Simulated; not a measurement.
# YN: stress in a strained cell

Aim: deform YN (equal xx and yy strain of -3 %) and compute stress, forces and field gradients with LAPW, PAW and all-electron datasets made for the crystal.

Program: an electronic-structure code. Level of theory: DFT PBE, scalar-relativistic. These are calculated values, not measurements.

## (1) The system as given

It takes space group Fm-3m (No. 225, cubic). The conventional cell has a = 4.877 Å, b = 4.877 Å, c = 4.877 Å, α = 90.00°, β = 90.00°, γ = 90.00°. Around Y (site symmetry m-3m) lie 6 N at 2.44 Å. Around N (site symmetry m-3m) lie 6 Y at 2.44 Å.

Structure file:

```cif
data_structure
_symmetry_space_group_name_H-M 'Fm-3m'
_symmetry_Int_Tables_number 225
_cell_length_a 4.8770
_cell_length_b 4.8770
_cell_length_c 4.8770
_cell_angle_alpha 90.000
_cell_angle_beta 90.000
_cell_angle_gamma 90.000
_cell_volume 116.00
loop_
_atom_site_label
_atom_site_type_symbol
_atom_site_symmetry_multiplicity
_atom_site_Wyckoff_symbol
_atom_site_fract_x
_atom_site_fract_y
_atom_site_fract_z
_atom_site_occupancy
Y1 Y 4 a 0.00000 0.00000 0.00000 1
N1 N 4 b 0.50000 0.00000 0.00000 1
```

The file gives the conventional cell by its symmetry; the runs use the cell typed in the input.

Atoms are numbered in the order of the input: Y1, N2.

## (2) The deformed structure

Space group Fm-3m before, I4/mmm after.

## (3) LAPW, all electrons

Contents of input.yaml:

```yaml
crystal:
  lattice:
    - [0.0, 2.365345, 2.4385]
    - [2.365345, 0.0, 2.4385]
    - [2.365345, 2.365345, 0.0]
  atoms:
    - { symbol: "Y", position: [0.0, 0.0, 0.0] }
    - { symbol: "N", position: [0.5, 0.5, 0.5] }
kpoints:
  mp_grid: { grid: [9, 9, 9] }
  band_path:
    path:
      - [0.0, 0.0, 0.0]
      - [0.0, 0.5, 0.5]
      - [0.25, 0.75, 0.5]
      - [0.0, 0.5, 0.0]
      - [0.0, 0.0, 0.0]
      - [0.5, 0.5, 0.0]
      - [0.3676125, 0.6323875, 0.0]
      - [-0.3676125, 0.3676125, 0.0]
      - [0.0, 0.0, 0.0]
    npoints: 5
scf:
  occupations: { method: fermi_dirac, width: 0.03 }
hamiltonian:
  xc: pbe
  pseudopotentials: { kind: all_electron, lapw: { basis_error: 0.0005 } }
output:
  forces: true
  stress: true
  eigenvalues: true
```

Started as:

```
dft run input.yaml --threads 1 --pin off --max-ram 3072MiB --backend cpu --events-out ev --progress --plain --runs-dir out
```

The program printed, cut to the lines that bear on the results:

```text
LAPW: plane waves up to 8.577 Å⁻¹, error target 5.0e-4 eV per atom; small_component_spin mean_spin; N in spheres of 1.102 Å, 7 of its electrons in bands, Dirac shells []; Y in spheres of 1.264 Å, 29 of its electrons in bands, Dirac shells []
[...]
Pseudopotentials: kind: all_electron
Pseudopotential: Y, LAPW, valence charge 29, Koelling and Harmon's equation, gaussian nucleus
Pseudopotential: N, LAPW, valence charge 7, Koelling and Harmon's equation, gaussian nucleus
Functional definition: PBE
[...]
Crystal: 2 atoms, lattice volume = 27.286 Å³
Basis set: ecut = 280.28010338856103 eV, 291 PW (Γ), exchange–correlation at level 2
Bands: 22, of which v1, the nominal top of the filled ones, is band 18 counted from 1 (17 counted from 0)
Symmetry: 16 space group operations
Space group: I4/mmm (ITA 139), of the structure as read, at distance tolerance 3.0e-5 Å
k-points: 75 of 729
[...]
SCF iter   1: F=—  HF=-93615.163669 eV  |F-HF|=—  |Δ(HF+E_count)|=         —  Δρ=1.17e-1  dr2=5.27e0  ethr=1.46e-2  ⟨swp⟩=2.0  Hψ=11014  notcnv=0
[...]
the basis was enlarged: its passes take 144.6 KiB over the memory plan, 1 of 1 planned eigensolver slots
[...]
SCF iter   8: F=-93612.745677 eV  HF=-93612.745677 eV  |F-HF|=8.81e-8  |Δ(HF+E_count)|=   1.10e-5  Δρ=1.55e-5  dr2=9.30e-8  ethr=1.57e-8  ⟨swp⟩=2.2  Hψ=4750  notcnv=0
[...]
NSCF: frozen V_eff on 41 k-points
SCF converged after 8 iterations
Free energy (F): -93612.745677 eV
[...]
E sigma→0 (E₀):  -93612.745526 eV
Entropy (-TS):   -0.000302 eV (-0.151 meV/atom)
Fermi energy:    14.810063 eV
[...]
--- Forces (eV/Å), atoms counted from 1 ---
  atom   1  Y      0.00000000     0.00000000    -0.00000000
  atom   2  N      0.00000000    -0.00000000     0.00000000
[...]
--- Stress (GPa, compression-positive) ---
       18.584558       0.000000       0.000000
        0.000000      18.584558       0.000000
        0.000000       0.000000       8.493820
  P = ⅓ Tr σ = 15.2210 GPa (152.210 kbar)
--- Band table (eV; the first three rows and the last of 75) ---
  k-point 0: bands = ["-359.8316", "-346.0502", "-263.7658", "-263.7553", "-263.7553", "-128.3760", "-128.3760", "-128.3705", "-128.3685", "-128.3599", "-25.7554", "-5.3596", "-5.3385", "-5.3385", "1.6943", "14.6440", "14.8018", "14.8018", "17.8024", "18.0951", "18.0951", "19.2441"]
[...]
```

Wall time 17 s (1 thread of Arm Neoverse V1, shared host); peak memory 0.36 GiB.

This run gives: pressure 15.22 GPa; no gap.

## (4) Frozen-core PAW

Contents of input.yaml:

```yaml
crystal:
  lattice:
    - [0.0, 2.365345, 2.4385]
    - [2.365345, 0.0, 2.4385]
    - [2.365345, 2.365345, 0.0]
  atoms:
    - { symbol: "Y", position: [0.0, 0.0, 0.0] }
    - { symbol: "N", position: [0.5, 0.5, 0.5] }
kpoints:
  mp_grid: { grid: [9, 9, 9] }
scf:
  occupations: { method: fermi_dirac, width: 0.03 }
hamiltonian:
  xc: pbe
  pseudopotentials: { kind: paw }
output:
  forces: true
  stress: true
  eigenvalues: true
  efg: { contact_densities: true }
  write_density: true
  write_potential: true
  elf: true
  volumetric_format: npy
```

Started as:

```
dft run input.yaml --threads 1 --pin off --max-ram 3072MiB --backend cpu --events-out ev --progress --plain --runs-dir out
```

The program printed, cut to the lines that bear on the results:

```text
Y: output.efg is read without spin–orbit coupling, which moves field gradients at and beside such atoms by some per cent and up to a factor of two; PAW files take it under magnetization.noncollinear and magnetization.spin_orbit
[...]
Pseudopotentials: kind: paw
Pseudopotential: Y, paw, valence charge 11, recommended cutoff 420 eV (normal)
Pseudopotential: N, paw, valence charge 5, recommended cutoff 420 eV (normal)
Functional definition: PBE
[...]
Crystal: 2 atoms, lattice volume = 27.286 Å³
Basis set: ecut = 420 eV, 533 PW (Γ), exchange–correlation on 48×48×48 points (8 copies of the dense FFT grid, shifted against one another)
Bands: 12, of which v1, the nominal top of the filled ones, is band 8 counted from 1 (7 counted from 0)
Symmetry: 16 space group operations
Space group: I4/mmm (ITA 139), of the structure as read, at distance tolerance 3.0e-5 Å
k-points: 75 of 729
[...]
Fermi energy:    13.012209 eV
[...]
--- Forces (eV/Å), atoms counted from 1 ---
  atom   1  Y     -0.00000000     0.00000000     0.00000000
  atom   2  N      0.00000000     0.00000000    -0.00000000
[...]
--- Stress (GPa, compression-positive) ---
       18.568680       0.000000       0.000000
        0.000000      18.568680       0.000000
        0.000000       0.000000       8.470749
  P = ⅓ Tr σ = 15.2027 GPa (152.027 kbar)
--- PAW observables at the nuclei: V_zz in 10²¹ V/m², potentials from the cell's mean, atoms counted from 1 ---
  atom   1  Y  V_zz =    +4.836498   η = 0.0000   by run symmetry: allowed
            electrostatic potential = -5721.109809 V   contact ρ = 443892.801441 e/Å³
  atom   2  N  V_zz =    +0.940860   η = 0.0000   by run symmetry: allowed
            electrostatic potential = -522.012820 V   contact ρ = 1415.460856 e/Å³
--- Band table (eV; the first three rows and the last of 75) ---
  k-point 0: bands = ["-27.5531", "-7.1573", "-7.1359", "-7.1359", "-0.1066", "12.8447", "13.0022", "13.0022", "16.0059", "16.2983", "16.2983", "17.4428"]
[...]
```

Run time: 3.3 s. Hardware: 1 thread of Arm Neoverse V1, shared host; peak memory 0.34 GiB.

This run gives: pressure 15.20 GPa; Vzz Y1 4.84 (η = 0.00), N2 0.94 (η = 0.00) (10²¹ V/m²).

The fields are shown in the conventional cell of this run's space group, carried over from its grid by interpolation.

Density in a lattice plane of the grid's cell (edges 3.35 and 4.88 Å, at 0.000 of the third edge), which holds Y and N.

Ten even steps from ' ' (0.07 e/Å³) to '@' (3.67 e/Å³):
```
@@@@@@++::              ::++@@@@
%%%%**--..              ..--**%%
====--..                  ..--==
......                      ....
                                
....                          ..
::::....                  ....::
**++--::..              ..::--++
@@%%**--..              ..--**%%
@@@@##--..              ..--##@@
@@%%**--..              ..--**%%
**++--::..              ..::--++
::::....                  ....::
....                          ..
                                
......                      ....
====--..                  ..--==
%%%%**--..              ..--**%%
@@@@@@++::              ::++@@@@
%%@@@@**--              --**@@@@
```
Columns run along the first of these edges and rows up along the second, over one cell in 16 and 20 even steps from the bottom left corner. Atoms in the plane (fractional): Y at (0.00, 0.00), N at (0.00, 0.50).

ELF in the same plane.

Ten even steps from '0' (0.05) to '9' (0.86):
```
6799820000028997
9999510000015999
9985200000002589
4431000000000134
1110000000000011
5554421000124455
9988752000257889
8899863101368998
2589973101379985
0279973101379972
2589973101379985
8899863101368998
9988752000257889
5554421000124455
1110000000000011
4431000000000134
9985200000002589
9999510000015999
6799820000028997
3599830000038995
```
Columns run along the first of these edges and rows up along the second, over one cell in 16 and 20 even steps from the bottom left corner. Atoms in the plane (fractional): Y at (0.00, 0.00), N at (0.00, 0.50).

Both are smooth fields of the valence electrons: close to the nuclei they are not physical.

Outside the cores ELF peaks at 0.83 in the shell around N, 0.7 Å from N.

## (5) Datasets made for this crystal

Edit input.yaml of step 4 so:

```diff
@@ -14,3 +14,3 @@
   xc: pbe
-  pseudopotentials: { kind: paw }
+  pseudopotentials: { kind: all_electron, datasets: crystal }
 output:
@@ -20,5 +20 @@
   efg: { contact_densities: true }
-  write_density: true
-  write_potential: true
-  elf: true
-  volumetric_format: npy
```

Started as:

```
dft run input.yaml --threads 1 --pin off --max-ram 3072MiB --backend cpu --events-out ev --progress --plain --runs-dir out
```

The program printed, cut to the lines that bear on the results:

```text
[...]
Y: output.efg is read without spin–orbit coupling, which moves field gradients at and beside such atoms by some per cent and up to a factor of two; PAW files take it under magnetization.noncollinear and magnetization.spin_orbit
[...]
Pseudopotentials: kind: all_electron
Pseudopotential: Y, paw, valence charge 11, recommended cutoff 280 eV (normal), Koelling and Harmon's equation, gaussian nucleus
Pseudopotential: N, paw, valence charge 5, recommended cutoff 280 eV (normal), Koelling and Harmon's equation, gaussian nucleus
Functional definition: PBE
[...]
Crystal: 2 atoms, lattice volume = 27.286 Å³
Basis set: ecut = 280 eV, 291 PW (Γ), exchange–correlation on 40×40×40 points (8 copies of the dense FFT grid, shifted against one another)
Bands: 12, of which v1, the nominal top of the filled ones, is band 8 counted from 1 (7 counted from 0)
Symmetry: 16 space group operations
[...]
--- Forces (eV/Å), atoms counted from 1 ---
  atom   1  Y     -0.00000000     0.00000000    -0.00000000
  atom   2  N      0.00000000     0.00000000     0.00000000
[...]
--- Stress (GPa, compression-positive) ---
       18.585266       0.000000       0.000000
        0.000000      18.585266       0.000000
        0.000000       0.000000       8.492734
  P = ⅓ Tr σ = 15.2211 GPa (152.211 kbar)
--- PAW observables at the nuclei: V_zz in 10²¹ V/m², potentials from the cell's mean, atoms counted from 1 ---
  atom   1  Y  V_zz =    +4.735703   η = 0.0000   by run symmetry: allowed
            electrostatic potential = -5720.959728 V   contact ρ = 443961.699546 e/Å³
  atom   2  N  V_zz =    +0.934967   η = 0.0000   by run symmetry: allowed
            electrostatic potential = -522.060907 V   contact ρ = 1415.722276 e/Å³
--- Band table (eV; the first three rows and the last of 75) ---
  k-point 0: bands = ["-25.7552", "-5.3593", "-5.3383", "-5.3383", "1.6942", "14.6439", "14.8016", "14.8016", "17.8023", "18.0952"]
[...]
```

Run time: 7.3 s. Hardware: 1 thread of Arm Neoverse V1, shared host; peak memory 0.39 GiB.

Read from it: pressure 15.22 GPa; Vzz Y1 4.74 (η = 0.00), N2 0.93 (η = 0.00) (10²¹ V/m²).

## (6) Side by side

Stress (GPa, compression positive):

```
          method     xx     yy    zz    yz    xz    xy
            LAPW  18.58  18.58  8.49  0.00  0.00  0.00
             PAW  18.57  18.57  8.47  0.00  0.00  0.00
crystal datasets  18.59  18.59  8.49  0.00  0.00  0.00
```

| method | pressure (GPa) | Vzz Y1 (10²¹ V/m²) | Vzz N2 (10²¹ V/m²) | SCF cycles, all passes |
| --- | --- | --- | --- | --- |
| LAPW | 15.22 | – | – | 8 |
| PAW | 15.20 | 4.84 | 0.94 | 6 |
| crystal datasets | 15.22 | 4.74 | 0.93 | 9 |

## (7) What came out

| quantity | value |
| --- | --- |
| pressure | LAPW 15.22, PAW 15.20, crystal datasets 15.22 GPa |
| largest shear or deviatoric stress (LAPW) | 6.73 GPa |

What this shows: The largest part of the stress beyond the pressure is 6.73 GPa in size, in the zz component; the atoms are carried along and not relaxed. No run of the undeformed cell stands beside it, so the pressure holds what the given cell had before the change. PAW: stress within 0.02 GPa of LAPW. Crystal datasets: stress within 0.01 GPa of LAPW.
